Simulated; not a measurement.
# NbAs3Ru: what a guessed cell relaxes into, part 2 of 2

Where does this trial cell of NbAs3Ru go when cell and atoms are let free?

DFT PBE, scalar-relativistic, plane waves, PAW.

## Step 5: Changing settings: mp_grid.grid [6, 6, 6], hubbard.sites [{species: Nb, l: d, u_eff: 3.0}], hubbard.double_counting amf

File input.yaml:

```yaml
crystal:
  lattice:
    - [4.70677432, 0.0, 0.0]
    - [0.0, 4.70677432, 0.0]
    - [0.0, 0.0, 4.70677432]
  atoms:
    - { symbol: Nb, position: [0.0, 0.0, 0.0], spin: 2.31 }
    - { symbol: As, position: [0.0, 0.5, 0.5] }
    - { symbol: As, position: [0.5, 0.0, 0.5] }
    - { symbol: As, position: [0.5, 0.5, 0.0] }
    - { symbol: Ru, position: [0.5, 0.5, 0.5], spin: 0.24 }
basis:
  ecutwfc: 420
kpoints:
  mp_grid: { grid: [6, 6, 6] }
hamiltonian:
  xc: pbe
  hubbard: { sites: [{ species: Nb, l: d, u_eff: 3.0 }], double_counting: amf }
scf:
  occupations: { method: gaussian, width: 0.1 }
output:
  forces: true
  eigenvalues: true
  stress: true
magnetization:
  spin_polarized: true
relax:
  adjacent_minimum: "off"
  f_tol: 0.01
  max_steps: 80
  cell: { stress_tol: 0.05 }
```

Launch:

```sh
$ dft run input.yaml --threads 1 --pin off --max-ram 2048MiB --backend cpu --events-out ev --progress --plain --runs-dir out
```

The program printed:

```text
Warning: RAYON_NUM_THREADS=1 ignored (pool sized by the plan → 1); use --threads N
The last accepted step is kept in <dir> (removed where the run ends without a failure and the disk answers)
Nb: projections on atomic orbitals take those of the free atom [Ar 3d10] 4s2 4p6 4d4 5s1, of charge +0.00 (hamiltonian.pseudopotentials.projection_atoms); the dataset's partial waves leave at most 4.9e-6 of an orbital's norm unspanned inside its sphere
As: projections on atomic orbitals take those of the free atom [Ar] 3d10 4s2 4p3, of charge +0.00 (hamiltonian.pseudopotentials.projection_atoms); the dataset's partial waves leave at most 1.7e-6 of an orbital's norm unspanned inside its sphere
Ru: projections on atomic orbitals take those of the free atom [Ar 3d10] 4s2 4p6 4d7 5s1, of charge +0.00 (hamiltonian.pseudopotentials.projection_atoms); the dataset's partial waves leave at most 8.1e-6 of an orbital's norm unspanned inside its sphere
Engine: dft, x86_64-unknown-linux-gnu
Pseudopotentials: kind: paw
Pseudopotential: Nb, paw, valence charge 13, recommended cutoff 420 eV (normal), Nb.paw
Pseudopotential: As, paw, valence charge 15, recommended cutoff 420 eV (normal), As.paw
Pseudopotential: Ru, paw, valence charge 16, recommended cutoff 420 eV (normal), Ru.paw
Functional definition: PBE
  parameter kappa = 0.804
  parameter beta = 0.06672455060314922
  exchange = pbe_x(kappa = kappa, mu = beta*pi^2/3)
  correlation = pbe_c(beta = beta)
Crystal: 5 atoms, lattice volume = 104.273 Å³
Basis set: ecut = 420 eV, 2007 PW (Γ), exchange–correlation on 64×64×64 points (8 copies of the dense FFT grid, shifted against one another)
Bands: 46, of which v1, the nominal top of the filled ones, is band 37 counted from 1 (36 counted from 0)
Symmetry: 48 space group operations
Space group: Pm-3m (ITA 221), of the structure as read, at distance tolerance 4.7e-5 Å
Magnetic group: BNS 221.92 (UNI 1594), of the structure as read, at distance tolerance 4.7e-5 Å
k-points: 20 of 216
Non-local potential: Nb, projectors of the file, l = 0: 3, l = 1: 2, l = 2: 2, l = 3: 1
Non-local potential: As, projectors of the file, l = 0: 2, l = 1: 2, l = 2: 3, l = 3: 1
Non-local potential: Ru, projectors of the file, l = 0: 3, l = 1: 2, l = 2: 2, l = 3: 1
PAW form: soft (Blöchl's): semilocal exchange-correlation on the pseudo side does not see the compensation charge
PAW one-centre angular grid: Nb, 590 points (default); XC on 64 Gauss nodes
PAW one-centre angular grid: As, 590 points (default); XC on 64 Gauss nodes
PAW one-centre angular grid: Ru, 590 points (default); XC on 64 Gauss nodes
Initial density: superposition of atomic densities (chi_scale 0.1, normalization cell, long waves kept (reshape's long-wave potential 0.00 eV rms))
Starting moments: Σ|m| = 2.55 μB on 2 of 5 sites
Initial wavefunctions: pseudopotential atomic-orbital guess
Functional: x = pbe(κ = 0.804, μ = 0.2195149727645171), c = pbe(β = 0.06672455060314922)
SCF iter   1: F=—  HF=-24995.617283 eV  |F-HF|=—  |Δ(HF+E_count)|=         —  Δρ=3.82e-2 (↑3.82e-2 ↓3.78e-2)  dr2=4.60e0  dr2_m=5.01e-1  M=2.440 μB ∫|m|=2.574 μB  β_m=0.30  ethr=3.10e-3  ⟨swp⟩=5.8  Hψ=6235  notcnv=0
preconditioner: auto → Kerker (q_TF=auto, 2.577 Å⁻¹)  [metal: Δε(μ)=0.026 eV  Ē_g=6.774 eV  σ=0.100 eV  W_gap=0.15  n_scr=26 (ndim 8)  ℏωp=19.2 eV  f_vac=0.000  D(μ)=7.08/eV (n_scr^D=80)]
spin=Collinear: Kerker preconditioning applied to the charge; magnetization (m = ρ↑ − ρ↓) channel mixes plain (no charge-response kernel on spin).
SCF iter   2: F=—  HF=-24995.234957 eV  |F-HF|=—  |Δ(HF+E_count)|=   3.82e-1  Δρ=2.75e-2 (↑2.75e-2 ↓1.98e-2)  dr2=1.36e0  dr2_m=3.62e-1  M=2.048 μB ∫|m|=2.133 μB  β_m=0.30  ethr=3.10e-3  ⟨swp⟩=2.0  Hψ=2690  notcnv=0  defer=61
SCF iter   3: F=—  HF=-24995.186193 eV  |F-HF|=—  |Δ(HF+E_count)|=   4.88e-2  Δρ=1.49e-2 (↑1.47e-2 ↓1.49e-2)  dr2=3.05e-1  dr2_m=1.19e-1  M=2.409 μB ∫|m|=2.502 μB  β_m=0.30  ethr=1.84e-3  ⟨swp⟩=1.5  Hψ=1916  notcnv=0  defer=64
SCF iter   4: F=—  HF=-24995.157817 eV  |F-HF|=—  |Δ(HF+E_count)|=   2.84e-2  Δρ=9.82e-3 (↑8.16e-3 ↓9.82e-3)  dr2=9.73e-2  dr2_m=5.43e-2  M=2.528 μB ∫|m|=2.636 μB  β_m=0.30  ethr=4.12e-4  ⟨swp⟩=2.0  Hψ=2410  notcnv=0  defer=65
SCF iter   5: F=—  HF=-24995.156582 eV  |F-HF|=—  |Δ(HF+E_count)|=   1.24e-3  Δρ=5.95e-3 (↑5.95e-3 ↓5.95e-3)  dr2=1.54e-2  dr2_m=3.15e-2  M=2.520 μB ∫|m|=2.640 μB  β_m=0.30  ethr=1.31e-4  ⟨swp⟩=2.0  Hψ=2668  notcnv=0  defer=66
SCF iter   6: F=—  HF=-24995.171266 eV  |F-HF|=—  |Δ(HF+E_count)|=   1.47e-2  Δρ=4.29e-3 (↑4.16e-3 ↓4.29e-3)  dr2=4.57e-3  dr2_m=1.60e-2  M=2.614 μB ∫|m|=2.746 μB  β_m=1.00  ethr=2.08e-5  ⟨swp⟩=2.1  Hψ=2230  notcnv=0  defer=66
SCF iter   7: F=—  HF=-24995.199888 eV  |F-HF|=—  |Δ(HF+E_count)|=   2.86e-2  Δρ=1.80e-3 (↑1.80e-3 ↓1.41e-3)  dr2=2.46e-3  dr2_m=2.31e-3  M=2.735 μB ∫|m|=2.901 μB  β_m=1.00  ethr=6.17e-6  ⟨swp⟩=2.0  Hψ=3403  notcnv=0  defer=66
SCF iter   8: F=—  HF=-24995.204131 eV  |F-HF|=—  |Δ(HF+E_count)|=   4.24e-3  Δρ=1.55e-3 (↑1.55e-3 ↓7.01e-4)  dr2=6.33e-3  dr2_m=9.64e-4  M=2.804 μB ∫|m|=2.992 μB  β_m=1.00  ethr=3.33e-6  ⟨swp⟩=2.0  Hψ=3143  notcnv=0  defer=69
SCF iter   9: F=—  HF=-24995.205088 eV  |F-HF|=—  |Δ(HF+E_count)|=   9.58e-4  Δρ=1.05e-3 (↑1.05e-3 ↓5.27e-4)  dr2=5.89e-3  dr2_m=1.57e-4  M=2.781 μB ∫|m|=2.974 μB  β_m=0.30  ethr=3.33e-6  ⟨swp⟩=2.4  Hψ=3060  notcnv=0  defer=67
SCF iter  10: F=—  HF=-24995.205305 eV  |F-HF|=—  |Δ(HF+E_count)|=   2.17e-4  Δρ=9.32e-4 (↑9.32e-4 ↓5.20e-4)  dr2=5.78e-3  dr2_m=9.72e-5  M=2.779 μB ∫|m|=2.972 μB  β_m=0.30  ethr=3.33e-6  ⟨swp⟩=1.0  Hψ=1810  notcnv=0  defer=67
Mixer restart at iter 10: flushing history
spin-set hold released at iteration 10 (site moments contracting): the magnetisation degrees of freedom join the quasi-Newton model from the next iteration; the mixer history was flushed
SCF iter  11: F=—  HF=-24995.205074 eV  |F-HF|=—  |Δ(HF+E_count)|=   2.31e-4  Δρ=3.60e-4 (↑3.60e-4 ↓2.97e-4)  dr2=2.31e-4  dr2_m=5.59e-5  M=2.805 μB ∫|m|=3.001 μB  β_m=0.38  ethr=3.33e-6  ⟨swp⟩=1.8  Hψ=1882  notcnv=0  defer=67
SCF iter  12: F=—  HF=-24995.205307 eV  |F-HF|=—  |Δ(HF+E_count)|=   2.33e-4  Δρ=3.22e-4 (↑3.22e-4 ↓1.58e-4)  dr2=4.18e-5  dr2_m=3.60e-5  M=2.805 μB ∫|m|=3.002 μB  β_m=0.37  ethr=3.12e-7  ⟨swp⟩=2.0  Hψ=2145  notcnv=0  defer=67
SCF iter  13: F=—  HF=-24995.205699 eV  |F-HF|=—  |Δ(HF+E_count)|=   3.91e-4  Δρ=3.32e-4 (↑3.32e-4 ↓1.41e-4)  dr2=1.08e-4  dr2_m=2.54e-5  M=2.807 μB ∫|m|=3.006 μB  β_m=0.65  ethr=5.65e-8  ⟨swp⟩=2.0  Hψ=2918  notcnv=0  defer=67
SCF iter  14: F=—  HF=-24995.206164 eV  |F-HF|=—  |Δ(HF+E_count)|=   4.65e-4  Δρ=3.18e-4 (↑3.18e-4 ↓9.60e-5)  dr2=6.94e-5  dr2_m=2.44e-5  M=2.805 μB ∫|m|=3.006 μB  β_m=0.21  ethr=5.65e-8  ⟨swp⟩=2.0  Hψ=3293  notcnv=0  defer=66
SCF iter  15: F=—  HF=-24995.206404 eV  |F-HF|=—  |Δ(HF+E_count)|=   2.40e-4  Δρ=2.57e-4 (↑2.57e-4 ↓7.16e-5)  dr2=3.22e-5  dr2_m=1.84e-5  M=2.800 μB ∫|m|=3.002 μB  β_m=0.45  ethr=5.65e-8  ⟨swp⟩=2.0  Hψ=3256  notcnv=0  defer=66
SCF iter  16: F=—  HF=-24995.206868 eV  |F-HF|=—  |Δ(HF+E_count)|=   4.64e-4  Δρ=1.39e-4 (↑1.39e-4 ↓1.10e-4)  dr2=4.89e-5  dr2_m=1.11e-5  M=2.780 μB ∫|m|=2.987 μB  β_m=0.67  ethr=4.35e-8  ⟨swp⟩=2.4  Hψ=3272  notcnv=0  defer=66
SCF iter  17: F=—  HF=-24995.206926 eV  |F-HF|=—  |Δ(HF+E_count)|=   5.72e-5  Δρ=5.18e-5 (↑4.24e-5 ↓5.18e-5)  dr2=8.99e-6  dr2_m=1.59e-6  M=2.769 μB ∫|m|=2.978 μB  β_m=0.68  ethr=4.35e-8  ⟨swp⟩=2.0  Hψ=3298  notcnv=0  defer=66
SCF iter  18: F=—  HF=-24995.206927 eV  |F-HF|=—  |Δ(HF+E_count)|=   9.77e-7  Δρ=1.66e-5 (↑1.66e-5 ↓9.29e-6)  dr2=3.33e-7  dr2_m=8.81e-8  M=2.768 μB ∫|m|=2.977 μB  β_m=0.84  ethr=1.22e-8  ⟨swp⟩=2.1  Hψ=2359  notcnv=0  defer=66
SCF iter  19: F=—  HF=-24995.206928 eV  |F-HF|=—  |Δ(HF+E_count)|=   8.53e-7  Δρ=1.03e-5 (↑9.14e-6 ↓1.03e-5)  dr2=7.24e-7  dr2_m=4.41e-8  M=2.766 μB ∫|m|=2.976 μB  β_m=0.84  ethr=4.49e-10  ⟨swp⟩=2.0  Hψ=3242  notcnv=0  defer=66
iter 20 did not close the SCF: its close was put off for a magnetic moment that had not settled (scf_convergence_deferred on its scf_iter line)
SCF iter  20: F=-24995.206927 eV  HF=-24995.206927 eV  |F-HF|=5.02e-8  |Δ(HF+E_count)|=   7.81e-8  Δρ=3.92e-6 (↑3.92e-6 ↓2.42e-6)  dr2=7.24e-8  dr2_m=4.99e-9  M=2.766 μB ∫|m|=2.976 μB  β_m=0.92  ethr=1.35e-10  ⟨swp⟩=7.7  Hψ=6899  notcnv=0
iter 21 did not close the SCF: its close was put off until two iterations running show no level that it waits for move by more than its bar (scf_convergence_deferred on its scf_iter line)
SCF iter  21: F=-24995.206928 eV  HF=-24995.206928 eV  |F-HF|=3.01e-9  |Δ(HF+E_count)|=   5.81e-8  Δρ=1.48e-6 (↑1.48e-6 ↓8.40e-7)  dr2=4.89e-9  dr2_m=8.76e-10  M=2.767 μB ∫|m|=2.976 μB  β_m=0.96  ethr=9.79e-11  ⟨swp⟩=2.0  Hψ=6639  notcnv=0
SCF iter  22: F=-24995.206928 eV  HF=-24995.206928 eV  |F-HF|=4.80e-10  |Δ(HF+E_count)|=   1.43e-9  Δρ=3.39e-7 (↑2.92e-7 ↓3.39e-7)  dr2=5.89e-10  dr2_m=5.00e-12  M=2.767 μB ∫|m|=2.976 μB  ethr=6.61e-12  ⟨swp⟩=1.2  Hψ=4478  notcnv=0
SCF 1 converged in 22 iterations: F = -24995.206928 eV  dr2 = 5.89e-10
relax step   1: F+E_penalty+E_count = -24995.20692753 eV  Δ(F+E_penalty+E_count) = +0.000e0 eV  max|allowed force component| = 3.723e-28 eV/Å  Δτ_max = 0.0000 Å  P = +2.720 GPa  Ω = 104.273 Å³  (22 SCF iters, dr2 threshold 1.00e-7 eV, accepted)
[... 18 lines left out ...]
relax step   2: F+E_penalty+E_count = -24995.22855063 eV  Δ(F+E_penalty+E_count) = -2.162e-2 eV  max|allowed force component| = 9.782e-30 eV/Å  Δτ_max = 0.0000 Å  P = -0.418 GPa  Ω = 107.492 Å³  energy of the carried Pulay correction = -6.190e-4 eV  (9 SCF iters, dr2 threshold 5.00e-7 eV, accepted)
[... 14 lines left out ...]
relax step   3: F+E_penalty+E_count = -24995.22923679 eV  Δ(F+E_penalty+E_count) = -6.862e-4 eV  max|allowed force component| = 1.341e-29 eV/Å  Δτ_max = 0.0000 Å  P = -0.020 GPa  Ω = 107.053 Å³  energy of the carried Pulay correction = -5.355e-4 eV  (7 SCF iters, dr2 threshold 4.36e-7 eV, accepted)
[... 14 lines left out ...]
relax step   4: F+E_penalty+E_count = -24995.22977557 eV  Δ(F+E_penalty+E_count) = -5.388e-4 eV  max|allowed force component| = 6.679e-30 eV/Å  Δτ_max = 0.0000 Å  P = -0.020 GPa  Ω = 107.053 Å³  stress off target by 2.04e-2 GPa  SCF on the basis re-selected at this cell (its energy is not comparable with the rows above)  (9 SCF iters)
basis re-selected at this cell: Δ(F+E_penalty+E_count) = -5.388e-4 eV, ΔP = -0.001 GPa vs the last step (what re-selecting the basis moved, of the pressure what is left beyond the Pulay correction that the steps carried, after the strain that the cell walked since its last selection, with what the two solves' SCF thresholds leave and, on support functions, any second-order correction that the steps lacked; it is no measure of the basis error at this ecutwfc). This SCF's stress stands 2.04e-2 GPa from its target on what of the cell is left free (relax.cell.stress_tol is 5.00e-2 GPa) and its largest allowed force component is 6.68e-30 eV/Å (relax.f_tol is 1.00e-2 eV/Å): within both
SCF converged after 9 iterations
Magnetization: 2.8060 μB (38.4030 up, 35.5970 down)
Absolute magnetization: 3.0469 μB (∫|ρ↑−ρ↓|, with the PAW one-centre terms)
Spin contamination: 0.1933 ħ² per cell (⟨S²⟩ above its minimum at these occupations)
Per-site moments (μB) at R_I (Å): [(2.205773225538775, 1.3849730073075803), (-0.008219231862205608, 0.979323805227516), (-0.00821923186220567, 0.979323805227516), (-0.008219231862205953, 0.979323805227516), (0.17546384385939515, 0.979323805227516)]
Free energy (F): -24995.229776 eV
Harris-Foulkes:  -24995.229776 eV  (|F-HF|=0.00e0)
Internal energy: -24995.208643 eV  (E = F + TS)
E sigma→0 (E₀):  -24995.219209 eV
Entropy (-TS):   -0.021132 eV (-4.226 meV/atom)
Fermi energy:    12.134501 eV
--- Per-component energies (eV) ---
  E_band       = -1007.749893
  E_kinetic    = 1214.068806
  E_local      = -8344.754917  (includes V_loc(G=0)·N_el)
  E_nonlocal   = -1541.779455
  E_hartree    = 3991.728137
  E_xc         = -599.627543
  E_vxc        = -684.390061  (∫ρ·V_xc dr)
  E_hubbard    = -0.037697  (on-site DFT+U / exact-exchange correction)
  E_vhub       = -0.075395  (the Hubbard potential's part of the band-sum identity)
  E_paw        = -12041.145663  (= ΣΔE_a)
  E_vpaw       = 365.724982  (= ΣTr[D̂ρ^β])
  E_aug_tail   = -0.000126  (compensation charges beyond the density's cutoff)
  E_ewald      = -7673.660186
  E_smearing   = -0.021132  (= −TS)
  E_closure    = -0.000000  (closes the sum)
  Σ components = -24995.229776   (vs F -24995.229776, Δ=0.00e0)
DFT+U double counting: amf (around mean field; hamiltonian.hubbard.double_counting)
--- Forces (eV/Å), atoms counted from 1 ---
  atom   1  Nb     0.00000000    -0.00000000    -0.00000000
  atom   2  As    -0.00000000     0.00000000    -0.00000000
  atom   3  As    -0.00000000    -0.00000000    -0.00000000
  atom   4  As     0.00000000    -0.00000000    -0.00000000
  atom   5  Ru     0.00000000     0.00000000     0.00000000
  max |Σ_I F_I| component: 8.68e-30 eV/Å
--- Stress (GPa, compression-positive) ---
       -0.020444       0.000000       0.000000
        0.000000      -0.020444       0.000000
        0.000000       0.000000      -0.020444
  P = ⅓ Tr σ = -0.0204 GPa (-0.204 kbar)
--- Band table (eV; the first three rows and the last of 40) ---
  k-point 0 ↑: bands = ["-60.6063", "-43.7851", "-30.7290", "-30.7290", "-30.7290", "-23.8514", "-23.8514", "-23.8514", "-23.8500", "-23.8500", "-23.8422", "-23.8144", "-23.8141", "-23.8141", "-23.8069", "-23.8069", "-23.8069", "-23.7899", "-23.7899", "-23.7899", "-19.9063", "-19.9063", "-19.9063", "-0.8489", "1.5625", "1.5625", "8.0617", "8.0617", "8.0617", "9.4832", "9.4832", "9.4832", "10.7337", "10.7337", "11.8395", "11.8395", "11.8395", "11.9690", "11.9690", "11.9690", "12.2076", "12.4391", "12.4391", "13.2367", "13.2367", "13.2367"]
[... 3 lines left out ...]
Occupation matrices written to <dir>
--- Relaxed structure (3 steps of the walk, 3 accepted, 1 SCFs on fresh bases) ---
  F+E_penalty+E_count = -24995.22977557 eV   max|allowed force component| = 6.679e-30 eV/Å   (the final SCF, on the basis selected at the relaxed cell)
  cell:  # Å, volume = 107.0526 Å³
    - [4.748236631406138, -3.5308715647099323e-34, 1.9259299443872356e-34]
    - [2.2469182684517753e-34, 4.748236631406138, 0.0]
    - [6.419766481290787e-35, 0.0, 4.748236631406138]
  atoms:
    - { symbol: Nb, position: [1.063874644280547e-34, -3.819037184600394e-35, 1.9095185923023367e-35] }
    - { symbol: As, position: [-5.210257873280675e-34, 0.5, 0.5] }
    - { symbol: As, position: [0.5, 5.728555776903226e-35, 0.5] }
    - { symbol: As, position: [0.5, 0.5, 5.45576740658431e-36] }
    - { symbol: Ru, position: [0.5, 0.5, 0.5] }
```

It took 37 s on 1 thread of Intel Xeon 6975P-C (Granite Rapids), shared host; peak memory 0.63 GiB.

```csv
run,ending,energy change,pressure (GPa),gap (eV),abs. moment (μB),force (eV/Å),cycles,time
step 4,converged,0,0.0,0.00,3.08,0.00,-,55 s
variant,converged,-1.9 meV/atom (U changed: no physical gain or loss),0.0,0.00,3.05,0.00,-,37 s
```

Changing the k-point mesh and Hubbard U moves the energy by -1.9 meV/atom. The U term adds an energy of its own, so the shift says nothing about which run is better. Cost: 37 s against 55 s.

## Step 6: Summary of results

The summary covers parts 1 to 2. Changes of volume or cell count from the first structure of part 1.

| quantity | value |
| --- | --- |
| symmetry at the end (tolerance 0.05 Å) | space group Pm-3m (No. 221) |
| conventional cell | a = 4.748 Å, b = 4.748 Å, c = 4.748 Å, α = 90.00°, β = 90.00°, γ = 90.00° |
| volume | 21.41 Å³/atom |
| energy over the elements | +0.83 eV/atom |
| gap on the mesh | none (metal) |
| total moment | 2.74 μB/cell |

What this shows: The space group Pm-3m (No. 221) is kept, and the volume per atom grows by 2.7 % from the first guess. With a positive formation energy it can't be a ground state. No finished test with a distortion of lower symmetry is shown, so the end may be a saddle point. Other magnetic orders were not searched.
